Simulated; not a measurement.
**GeH₂+ (doublet): correlated methods under varied settings at angle H2–Ge1–H3 = 85.1°**

Aim: run GeH₂+ (doublet) at one geometry under a spread of methods and options, and see what each costs and gives.

The runs use an electronic-structure code, Gaussian basis; the settings change from run to run.

14 further runs of the same task are left out: 13 that didn't finish, 1 set aside as unsound or not needed.

## (1) The system

The geometry derives from a PBE0/def2-TZVP stationary point (not a proven minimum). One angle is set to the value named; bond lengths are kept. No spin-orbit coupling is included. The filled d shell of Ge may be among the frozen orbitals whatever the setting's name suggests; the logs give the count.

3 atoms, charge 1, spin multiplicity 2.

Atoms are counted from 1 here; the program's logs count them from 0.

Bond lengths: Ge1–H2 1.552 Å, Ge1–H3 1.552 Å. Angles: H2–Ge1–H3 85.1°.

Geometry (Å):

```xyz
3
charge 1, multiplicity 2
Ge    0.0000   -0.0309    0.0000
H     0.0000    1.1122   -1.0493
H     0.0000    1.1122    1.0493
```

## (2) CASSCF(1,7)/aug-cc-pVDZ

The input, in.yaml:

```yaml
crystal:
  periodic: [false, false, false]
  atoms:
    - {symbol: Ge, position_ang: [0.000000, -0.030865, 0.000000]}
    - {symbol: H, position_ang: [0.000000, 1.112196, -1.049260]}
    - {symbol: H, position_ang: [0.000000, 1.112196, 1.049260]}
basis:
  gaussian: {orbitals: aug-cc-pVDZ}
total_charge: 1
magnetization: {spin_polarized: false, initial_magnetization: 1}
correlation: {active_space: {window: {electrons: 1, orbitals: 7}, states: [{multiplicity: 2, weights: [0.5, 1]}], root: 0}}
scf: {lower_state_search: off}
output: {forces: true}
```

Started as:

```bash
> dft run in.yaml --threads 1 --pin off --events-out ev --progress --plain --max-ram 2393MiB
```

Output:

```text
Functional definition: HF
  name "HF"
  cite "Fock, Z. Phys. 61, 126 (1930) doi:10.1007/BF01340294"
  parent pbe
  exchange = exact_x
  correlation = 0
these checks for a lower state are left out or cut short: stability, starts, cluster_reference, orbital_swaps, neighbouring_geometries, increment
955 factors; integrals over basis functions are off by at most 2.1e-7 eV
mean field evaluation 1: about -56493.5922 eV, gradient 8.5e0 eV
mean field evaluation 2: about -56493.5927 eV, gradient 8.5e0 eV
mean field evaluation 4: about -56494.1829 eV, gradient 8.7e-1 eV
mean field evaluation 8: about -56494.1955 eV, gradient 1.6e-3 eV
mean field -56494.19548662 eV, -2076.1233909922 hartree, gradient 1.8e-6 eV, S^2 0.750000; 0 other end points of the search recorded, 0 dependent functions left out
reference -56494.19548662 eV, -2076.1233909922 hartree; 17, 16 occupied and 37, 38 virtual orbitals, 955 factors
state -56494.13788437 eV, -2076.1212741485 hartree
state -56490.62251325 eV, -2075.9920866429 hartree
the calculation of the forces begins
Total energy: -56494.13788437 eV, -2076.1212741485 hartree
Atom 0 at     0.000000    -0.030865     0.000000 Å, force    -0.000000     2.227806    -0.000000 eV/Å
Atom 1 at     0.000000     1.112196    -1.049260 Å, force     0.000000    -1.113903    -1.282963 eV/Å
Atom 2 at     0.000000     1.112196     1.049260 Å, force     0.000000    -1.113903     1.282963 eV/Å
Dipole moment:    -0.000000    -0.077434    -0.000000 e Å
Checks for a lower state left out: stability, starts, cluster_reference, orbital_swaps, neighbouring_geometries, increment
```

Run time: 1.4 s. Hardware: 1 thread of Intel Xeon 6975P-C, shared host.

From the report: 7 determinants; active occupations (of the averaged states) 0.67, 0.33, 0.00, 0.00, 0.00, 0.00, 0.00.

## (3) BCCD(T) on ROHF/6-31G*

The input, in.yaml:

```yaml
crystal:
  periodic: [false, false, false]
  atoms:
    - {symbol: Ge, position_ang: [0.000000, -0.030865, 0.000000]}
    - {symbol: H, position_ang: [0.000000, 1.112196, -1.049260]}
    - {symbol: H, position_ang: [0.000000, 1.112196, 1.049260]}
basis:
  gaussian: {orbitals: "6-31G*"}
total_charge: 1
magnetization: {spin_polarized: false, initial_magnetization: 1}
correlation: {method: bccd_t, electrons: valence, diis_vectors: 1}
```

Same command.

Output (excerpt; [...] marks lines left out):

```text
Functional definition: HF
  name "HF"
  cite "Fock, Z. Phys. 61, 126 (1930) doi:10.1007/BF01340294"
  parent pbe
[...]
374 factors; integrals over basis functions are off by at most 4.2e-4 eV
[...]
mean field -56487.13893950 eV, -2075.8640676688 hartree, gradient 1.9e-6 eV, S^2 0.750000; 1 other end points of the search recorded, 0 dependent functions left out
[...]
determinant -56487.13893950 eV, -2075.8640676688 hartree, with singles and doubles -56493.31723189 eV, -2076.0911157263 hartree
determinant -56484.76443735 eV, -2075.7768063242 hartree, with singles and doubles -56491.48029865 eV, -2076.0236096747 hartree
9 core orbitals not correlated: weight in the atoms' cores, before any rotation towards them, 1.000 or more for the frozen orbitals, at most 0.000 for the correlated occupied ones
reference -56487.13893950 eV, -2075.8640676688 hartree; 8, 7 occupied and 22, 23 virtual orbitals, 374 factors
second order -6.01750274 eV of doubles, -0.03639407 eV of singles
cycle   1  -6.16629278 eV  change    1.2e-2 eV  update   6.9e-3
[...]
cycle  13  -6.16215069 eV  change   -1.4e-5 eV  update   5.8e-6
perturbative correction -0.12444577 eV, -0.0045732976 hartree
Total energy: -56493.42553596 eV, -2076.0950958273 hartree
```

Wall time 1.1 s (1 thread of Intel Xeon 6975P-C, shared host).

From the report: correlation -6.2866 eV; largest double amplitude 0.06.

## (4) MP2 on UHF/aug-cc-pVDZ

The input, in.yaml:

```yaml
crystal:
  periodic: [false, false, false]
  atoms:
    - {symbol: Ge, position_ang: [0.000000, -0.030865, 0.000000]}
    - {symbol: H, position_ang: [0.000000, 1.112196, -1.049260]}
    - {symbol: H, position_ang: [0.000000, 1.112196, 1.049260]}
basis:
  gaussian: {orbitals: aug-cc-pVDZ}
total_charge: 1
magnetization: {spin_polarized: true, initial_magnetization: 1}
correlation: {method: mp2, electrons: valence}
output: {forces: true}
```

Same command.

Output (excerpt; [...] marks lines left out):

```text
Functional definition: HF
  name "HF"
  cite "Fock, Z. Phys. 61, 126 (1930) doi:10.1007/BF01340294"
  parent pbe
[...]
576 factors; integrals over basis functions are off by at most 7.2e-4 eV
[...]
mean field -56494.27265129 eV, -2076.1262267416 hartree, gradient 9.0e-7 eV, S^2 0.762769; 0 other end points of the search recorded, 0 dependent functions left out
9 core orbitals not correlated: weight in the atoms' cores, before any rotation towards them, 1.000 or more for the frozen orbitals, at most 0.000 for the correlated occupied ones
reference -56494.27265129 eV, -2076.1262267416 hartree; 8, 7 occupied and 37, 38 virtual orbitals, 576 factors
second order -2.22914470 eV of doubles, -0.00000000 eV of singles
[...]
Total energy: -56496.50179600 eV, -2076.2081462986 hartree
Atom 0 at     0.000000    -0.030865     0.000000 Å, force    -0.000000     1.924331    -0.000000 eV/Å
Atom 1 at     0.000000     1.112196    -1.049260 Å, force     0.000000    -0.962165    -1.255957 eV/Å
Atom 2 at     0.000000     1.112196     1.049260 Å, force    -0.000000    -0.962165     1.255957 eV/Å
Dipole moment:     0.000000    -0.056665     0.000000 e Å
```

It took 0.84 s on 1 thread of Intel Xeon 6975P-C, shared host.

From the report: ⟨S²⟩ of the determinant 0.763 (pure doublet: 0.75).

## (5) BCCD on UHF/cc-pVTZ-DK

Changes to in.yaml since step 4:

```diff
@@ -7,6 +7,6 @@
 basis:
-  gaussian: {orbitals: aug-cc-pVDZ}
+  gaussian: {orbitals: cc-pVTZ-DK}
 total_charge: 1
 magnetization: {spin_polarized: true, initial_magnetization: 1}
-correlation: {method: mp2, electrons: valence}
-output: {forces: true}
+correlation: {method: bccd, electrons: outside_noble_gas}
+scf: {lower_state_search: full}
```

Same command.

Output (excerpt; [...] marks lines left out):

```text
Functional definition: HF
  name "HF"
  cite "Fock, Z. Phys. 61, 126 (1930) doi:10.1007/BF01340294"
  parent pbe
[...]
431 factors; integrals over basis functions are off by at most 9.8e-4 eV
[...]
mean field -57086.69162480 eV, -2097.8972224619 hartree, gradient 3.3e-6 eV, S^2 0.766084; 8 other end points of the search recorded, 0 dependent functions left out
determinant -57086.69162480 eV, -2097.8972224619 hartree, with singles and doubles -57089.35942793 eV, -2097.9952624189 hartree
determinant -57084.68881734 eV, -2097.8236206453 hartree, with singles and doubles -57087.51470362 eV, -2097.9274700506 hartree
determinant -57083.32230297 eV, -2097.7734021687 hartree, with singles and doubles -57085.54756044 eV, -2097.8551788723 hartree
determinant -57083.24342117 eV, -2097.7705033158 hartree, with singles and doubles -57086.28635193 eV, -2097.8823289587 hartree
14 core orbitals not correlated: weight in the atoms' cores, before any rotation towards them, 1.000 or more for the frozen orbitals, at most 0.000 for the correlated occupied ones
reference -57086.69162480 eV, -2097.8972224619 hartree; 3, 2 occupied and 54, 55 virtual orbitals, 431 factors
second order -2.03970761 eV of doubles, -0.00000000 eV of singles
cycle   1  -2.58804766 eV  change   -1.8e-1 eV  update   1.7e-2
[...]
cycle   9  -2.59373895 eV  change    8.3e-7 eV  update   2.2e-6
Total energy: -57089.28536375 eV, -2097.9925406104 hartree
Relativity: scalar
```

Run time: 2.7 s. Hardware: 1 thread of Intel Xeon 6975P-C, shared host.

From the report: ⟨S²⟩ of the determinant 0.766 (pure doublet: 0.75); correlation -2.5937 eV; largest double amplitude 0.05.

## (6) CCSD on ROHF/def2-SVPD

The input, in.yaml:

```yaml
crystal:
  periodic: [false, false, false]
  atoms:
    - {symbol: Ge, position_ang: [0.000000, -0.030865, 0.000000]}
    - {symbol: H, position_ang: [0.000000, 1.112196, -1.049260]}
    - {symbol: H, position_ang: [0.000000, 1.112196, 1.049260]}
basis:
  gaussian: {orbitals: def2-SVPD}
total_charge: 1
magnetization: {spin_polarized: false, initial_magnetization: 1}
correlation: {method: ccsd, electrons: outside_noble_gas}
scf: {omitted_lower_state_checks: [cluster_reference]}
```

The command is unchanged.

Output (excerpt; [...] marks lines left out):

```text
Functional definition: HF
  name "HF"
  cite "Fock, Z. Phys. 61, 126 (1930) doi:10.1007/BF01340294"
  parent pbe
[...]
527 factors; integrals over basis functions are off by at most 1.4e-3 eV
[...]
mean field -56487.89008827 eV, -2075.8916718769 hartree, gradient 2.1e-6 eV, S^2 0.750000; 0 other end points of the search recorded, 0 dependent functions left out
14 core orbitals not correlated: weight in the atoms' cores, before any rotation towards them, 1.000 or more for the frozen orbitals, at most 0.000 for the correlated occupied ones
reference -56487.89008827 eV, -2075.8916718769 hartree; 3, 2 occupied and 37, 38 virtual orbitals, 527 factors
second order -1.75627284 eV of doubles, -0.03410366 eV of singles
cycle   1  -2.17822003 eV  change   -3.9e-1 eV  update   5.2e-2
[...]
cycle  10  -2.36772664 eV  change   -3.9e-6 eV  update   3.7e-6
Total energy: -56490.25781492 eV, -2075.9786842262 hartree
Checks for a lower state left out: cluster_reference
```

Wall time 0.57 s (1 thread of Intel Xeon 6975P-C, shared host).

From the report: correlation -2.3677 eV; T1 0.025; largest double amplitude 0.05.

## (7) The runs in one table

```tsv
level	correlated	functions	energy (eV)	time
CASSCF(1,7)/aug-cc-pVDZ (lowest root of an average)		54	-56494.1379	1.4 s
BCCD(T) on ROHF/6-31G*	valence	39	-56493.4255	1.1 s
MP2 on UHF/aug-cc-pVDZ	valence	54	-56496.5018	0.84 s
BCCD on UHF/cc-pVTZ-DK	outside noble gas	71	-57089.2854	2.7 s
CCSD on ROHF/def2-SVPD	outside noble gas	54	-56490.2578	0.57 s
```

## (8) Outcome

| quantity | value |
| --- | --- |
| runs | 5 |
| quickest | CCSD on ROHF/def2-SVPD, 0.57 s |
| slowest | BCCD on UHF/cc-pVTZ-DK, 2.7 s |

**Reading.** Total energies in different bases, with other cores or another treatment of relativity can't be set against each other. BCCD on UHF/cc-pVTZ-DK took 5 times as long as CCSD on ROHF/def2-SVPD; the jobs differ in more than the method.
